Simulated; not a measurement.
Nudged elastic band run: Zr₁₆NO₃₀, charge -1

Input:

```yaml
crystal:
  lattice:
    - [-5.1462, -5.2082, 0.0]
    - [5.1462, -5.2082, 0.0]
    - [-1.708671, 0.0, 10.492788]
  atoms:
    - { symbol: Zr, position: [0.33617215, 0.61935734, 0.10586404] }
    - { symbol: Zr, position: [0.86474647, 0.58785236, 0.14496582] }
    - { symbol: Zr, position: [0.6598126, 0.38267858, 0.39495162] }
    - { symbol: Zr, position: [0.13282395, 0.41126509, 0.35493716] }
    - { symbol: O, position: [0.29671235, 0.37266964, 0.17419412] }
    - { symbol: O, position: [0.6146972, 0.54886444, 0.07740705] }
    - { symbol: O, position: [0.69973086, 0.63203418, 0.32856398] }
    - { symbol: O, position: [0.38265648, 0.45475851, 0.4227112] }
    - { symbol: O, position: [0.89861799, 0.34924793, 0.24012365] }
    - { symbol: O, position: [0.09533927, 0.64236446, 0.00993252] }
    - { symbol: O, position: [0.10101257, 0.65801287, 0.26115434] }
    - { symbol: O, position: [0.90260562, 0.35368584, 0.49024868] }
    - { symbol: Zr, position: [0.33838369, 0.616863, 0.60531008] }
    - { symbol: Zr, position: [0.86532396, 0.59014728, 0.64633312] }
    - { symbol: Zr, position: [0.65670125, 0.38167675, 0.89593421] }
    - { symbol: Zr, position: [0.1312527, 0.41012661, 0.85463283] }
    - { symbol: O, position: [0.29786601, 0.36647122, 0.67063154] }
    - { symbol: O, position: [0.61553847, 0.54765109, 0.57944467] }
    - { symbol: O, position: [0.69940013, 0.63140986, 0.82887422] }
    - { symbol: O, position: [0.38032277, 0.45117857, 0.92173228] }
    - { symbol: O, position: [0.89363373, 0.34410725, 0.73948496] }
    - { symbol: O, position: [0.09445837, 0.64645631, 0.5103987] }
    - { symbol: O, position: [0.10123037, 0.64971118, 0.75923739] }
    - { symbol: O, position: [0.9002497, 0.35277259, 0.98879013] }
    - { symbol: Zr, position: [0.85188575, 0.10931896, 0.10327543] }
    - { symbol: Zr, position: [0.36531389, 0.09064369, 0.14387783] }
    - { symbol: Zr, position: [0.15915109, 0.88612436, 0.39383172] }
    - { symbol: Zr, position: [0.63216274, 0.91086502, 0.35380593] }
    - { symbol: O, position: [0.7933813, 0.8627717, 0.17221019] }
    - { symbol: "N", position: [0.12285229, 0.03822886, 0.07999697] }
    - { symbol: O, position: [0.20718848, 0.13670498, 0.33571934] }
    - { symbol: O, position: [0.88201737, 0.952986, 0.4209605] }
    - { symbol: O, position: [0.39883635, 0.84539832, 0.2366337] }
    - { symbol: O, position: [0.58810923, 0.13887911, 0.00651395] }
    - { symbol: O, position: [0.61042421, 0.15467655, 0.26356937] }
    - { symbol: O, position: [0.40255026, 0.85347841, 0.48966185] }
    - { symbol: Zr, position: [0.83821278, 0.11607632, 0.60490389] }
    - { symbol: Zr, position: [0.36483456, 0.08932684, 0.64558377] }
    - { symbol: Zr, position: [0.15916468, 0.88749533, 0.8978433] }
    - { symbol: Zr, position: [0.63025054, 0.91169808, 0.85538636] }
    - { symbol: O, position: [0.79449708, 0.8660912, 0.66976242] }
    - { symbol: O, position: [0.11476222, 0.04543373, 0.5791264] }
    - { symbol: O, position: [0.19879174, 0.13388511, 0.82462054] }
    - { symbol: O, position: [0.87885418, 0.94938963, 0.92153374] }
    - { symbol: O, position: [0.39482401, 0.84535869, 0.74301895] }
    - { symbol: O, position: [0.59479693, 0.14583013, 0.51143482] }
    - { symbol: O, position: [0.60133831, 0.15413992, 0.75935353] }
total_charge: -1
basis:
  ecutwfc: 420.0
kpoints:
  mp_grid: { grid: [2, 2, 1] }
hamiltonian:
  xc: pbesol
  pseudopotentials: { kind: paw, paw: { folder: soft_1 } }
scf:
  occupations: { method: gaussian, width: 0.02 }
  lower_state_search: "off"
neb:
  images: 5
  f_tol: 0.05
  initial_path: idpp
  max_iterations: 40
  final_atoms:
    - { symbol: Zr, position: [0.3391706, 0.62803508, 0.10175557] }
    - { symbol: Zr, position: [0.86607888, 0.58928872, 0.14417761] }
    - { symbol: Zr, position: [0.66204934, 0.38323842, 0.39527123] }
    - { symbol: Zr, position: [0.13527853, 0.40968639, 0.35068294] }
    - { symbol: O, position: [0.29209687, 0.36727837, 0.16722634] }
    - { symbol: O, position: [0.61716455, 0.55255887, 0.07777049] }
    - { symbol: O, position: [0.70012791, 0.63171201, 0.32737355] }
    - { symbol: O, position: [0.38242693, 0.44647465, 0.42165749] }
    - { symbol: O, position: [0.89717318, 0.34761278, 0.23809683] }
    - { symbol: O, position: [0.09121109, 0.64154112, 0.00946124] }
    - { symbol: O, position: [0.10372305, 0.65549139, 0.26022393] }
    - { symbol: O, position: [0.90537298, 0.35386502, 0.488203] }
    - { symbol: Zr, position: [0.34006793, 0.61458205, 0.60475723] }
    - { symbol: Zr, position: [0.86813239, 0.59116115, 0.64597599] }
    - { symbol: Zr, position: [0.65925248, 0.38373303, 0.89546223] }
    - { symbol: Zr, position: [0.13401532, 0.40664015, 0.855798] }
    - { symbol: O, position: [0.30268797, 0.36571834, 0.67268336] }
    - { symbol: O, position: [0.61864707, 0.54873792, 0.57749218] }
    - { symbol: O, position: [0.70330827, 0.63277702, 0.82825856] }
    - { symbol: O, position: [0.38297749, 0.45174108, 0.92056135] }
    - { symbol: O, position: [0.89525589, 0.34472967, 0.73899784] }
    - { symbol: O, position: [0.09772918, 0.64676084, 0.50982924] }
    - { symbol: O, position: [0.10478899, 0.64763909, 0.75889928] }
    - { symbol: O, position: [0.90265045, 0.35273344, 0.98916304] }
    - { symbol: Zr, position: [0.83997335, 0.11641721, 0.10508821] }
    - { symbol: Zr, position: [0.36625323, 0.08812229, 0.14167968] }
    - { symbol: Zr, position: [0.16013761, 0.88354252, 0.39383966] }
    - { symbol: Zr, position: [0.63353659, 0.91093675, 0.35539475] }
    - { symbol: O, position: [0.80656736, 0.87009546, 0.17564883] }
    - { symbol: "N", position: [0.39409951, -0.13564239, -0.00672534] }
    - { symbol: O, position: [0.19131974, 0.12962084, 0.32084875] }
    - { symbol: O, position: [0.88157002, 0.9479214, 0.42486312] }
    - { symbol: O, position: [0.39791209, 0.84730961, 0.24315198] }
    - { symbol: O, position: [0.59972511, 0.15350108, 0.01231329] }
    - { symbol: O, position: [0.6047252, 0.15400228, 0.26393206] }
    - { symbol: O, position: [0.40381363, 0.85368305, 0.48910249] }
    - { symbol: Zr, position: [0.84052766, 0.1148889, 0.60608678] }
    - { symbol: Zr, position: [0.36758159, 0.08778865, 0.64562854] }
    - { symbol: Zr, position: [0.16106153, 0.88053779, 0.89529061] }
    - { symbol: Zr, position: [0.62738564, 0.91144391, 0.8611098] }
    - { symbol: O, position: [0.80389646, 0.86834188, 0.67424831] }
    - { symbol: O, position: [0.12009456, 0.05256852, 0.57496265] }
    - { symbol: O, position: [0.19797544, 0.12971066, 0.82615205] }
    - { symbol: O, position: [0.8819886, 0.95069185, 0.9295478] }
    - { symbol: O, position: [0.39932454, 0.84354434, 0.73592914] }
    - { symbol: O, position: [0.59757178, 0.14531399, 0.51227799] }
    - { symbol: O, position: [0.60242141, 0.15277282, 0.76220075] }
  order_check: true
```

Command:

```bash
$ dft run input.yaml --threads 4 --pin off --max-ram 10240MiB --backend cpu --events-out ev --progress --plain --runs-dir out
```

Output, in part (warnings, iteration lines):

```
NEB end point (image 0): max|allowed force component| = 2.624e-2 eV/Å (the criterion of neb.relax_end_points is 1.000e-2)
NEB end point (image 6): max|allowed force component| = 2.241e-2 eV/Å (the criterion of neb.relax_end_points is 1.000e-2)
NEB iter   1: max|band force component| = 2.264e0 eV/Å  barrier→ = 2.5141 eV  barrier← = 2.9471 eV  Δτ_max = 0.1965 Å  (74 SCF iters)
NEB iter   2: max|band force component| = 8.130e-1 eV/Å  barrier→ = 1.7574 eV  barrier← = 2.1904 eV  Δτ_max = 0.1462 Å  (53 SCF iters)
NEB iter   3: max|band force component| = 5.377e-1 eV/Å  barrier→ = 1.5616 eV  barrier← = 1.9946 eV  Δτ_max = 0.0488 Å  (45 SCF iters)
NEB iter   4: max|band force component| = 8.205e-1 eV/Å  barrier→ = 1.4823 eV  barrier← = 1.9153 eV  CI = image 3  Δτ_max = 0.1897 Å  (39 SCF iters)
NEB iter   5: max|band force component| = 4.072e-1 eV/Å  barrier→ = 1.6029 eV  barrier← = 2.0360 eV  CI = image 3  Δτ_max = 0.1085 Å  (43 SCF iters)
NEB iter   6: max|band force component| = 2.481e-1 eV/Å  barrier→ = 1.6105 eV  barrier← = 2.0435 eV  CI = image 3  Δτ_max = 0.0467 Å  (41 SCF iters)
NEB iter   7: max|band force component| = 8.126e-2 eV/Å  barrier→ = 1.6070 eV  barrier← = 2.0400 eV  CI = image 3  Δτ_max = 0.0103 Å  (37 SCF iters)
NEB iter   8: max|band force component| = 4.301e-2 eV/Å  barrier→ = 1.6055 eV  barrier← = 2.0385 eV  CI = image 3  Δτ_max = 0.0130 Å  (33 SCF iters)
NEB iter   9: max|band force component| = 6.320e-2 eV/Å  barrier→ = 1.6040 eV  barrier← = 2.0370 eV  CI = image 3  Δτ_max = 0.0130 Å  (7 SCF iters)
NEB iter  10: max|band force component| = 3.582e-2 eV/Å  barrier→ = 1.6037 eV  barrier← = 2.0367 eV  CI = image 3  Δτ_max = 0.0000 Å  (342 SCF iters)
```

The forces met the threshold. The band force fell under the threshold earlier too, but the program's further tests of the path sent the band on. By the program's own check the climbing image is a first-order saddle point (lowest curvatures found: -5.52 and 0.81 eV/Å²). Limits of this set-up: coarse k mesh, PAW files made for another functional, no spin, though dangling bonds at a vacancy may carry it, a small cell, in which the defect meets its images, a typed lattice constant that wasn't relaxed here, charged cell in a uniform background, uncorrected.

Final band (atoms are numbered from 1 in the order of the input):

```csv
image,path coordinate (Å),energy (eV),Zr25–N30 (Å),Zr1–N30 (Å),N30–Zr40 (Å)
0,0.00,0.00,2.03,3.48,4.22
1,0.40,0.26,2.16,3.09,4.09
2,0.80,1.14,2.59,2.73,3.83
3,1.20,1.60,3.03,2.46,3.53
4,1.79,1.08,3.62,2.23,2.97
5,2.37,0.19,4.07,2.16,2.44
6,2.95,-0.43,4.00,2.20,2.14
```

Time of the run: 21 min on 4 threads of Arm Neoverse V1, on a shared host, peak memory 5 GiB.
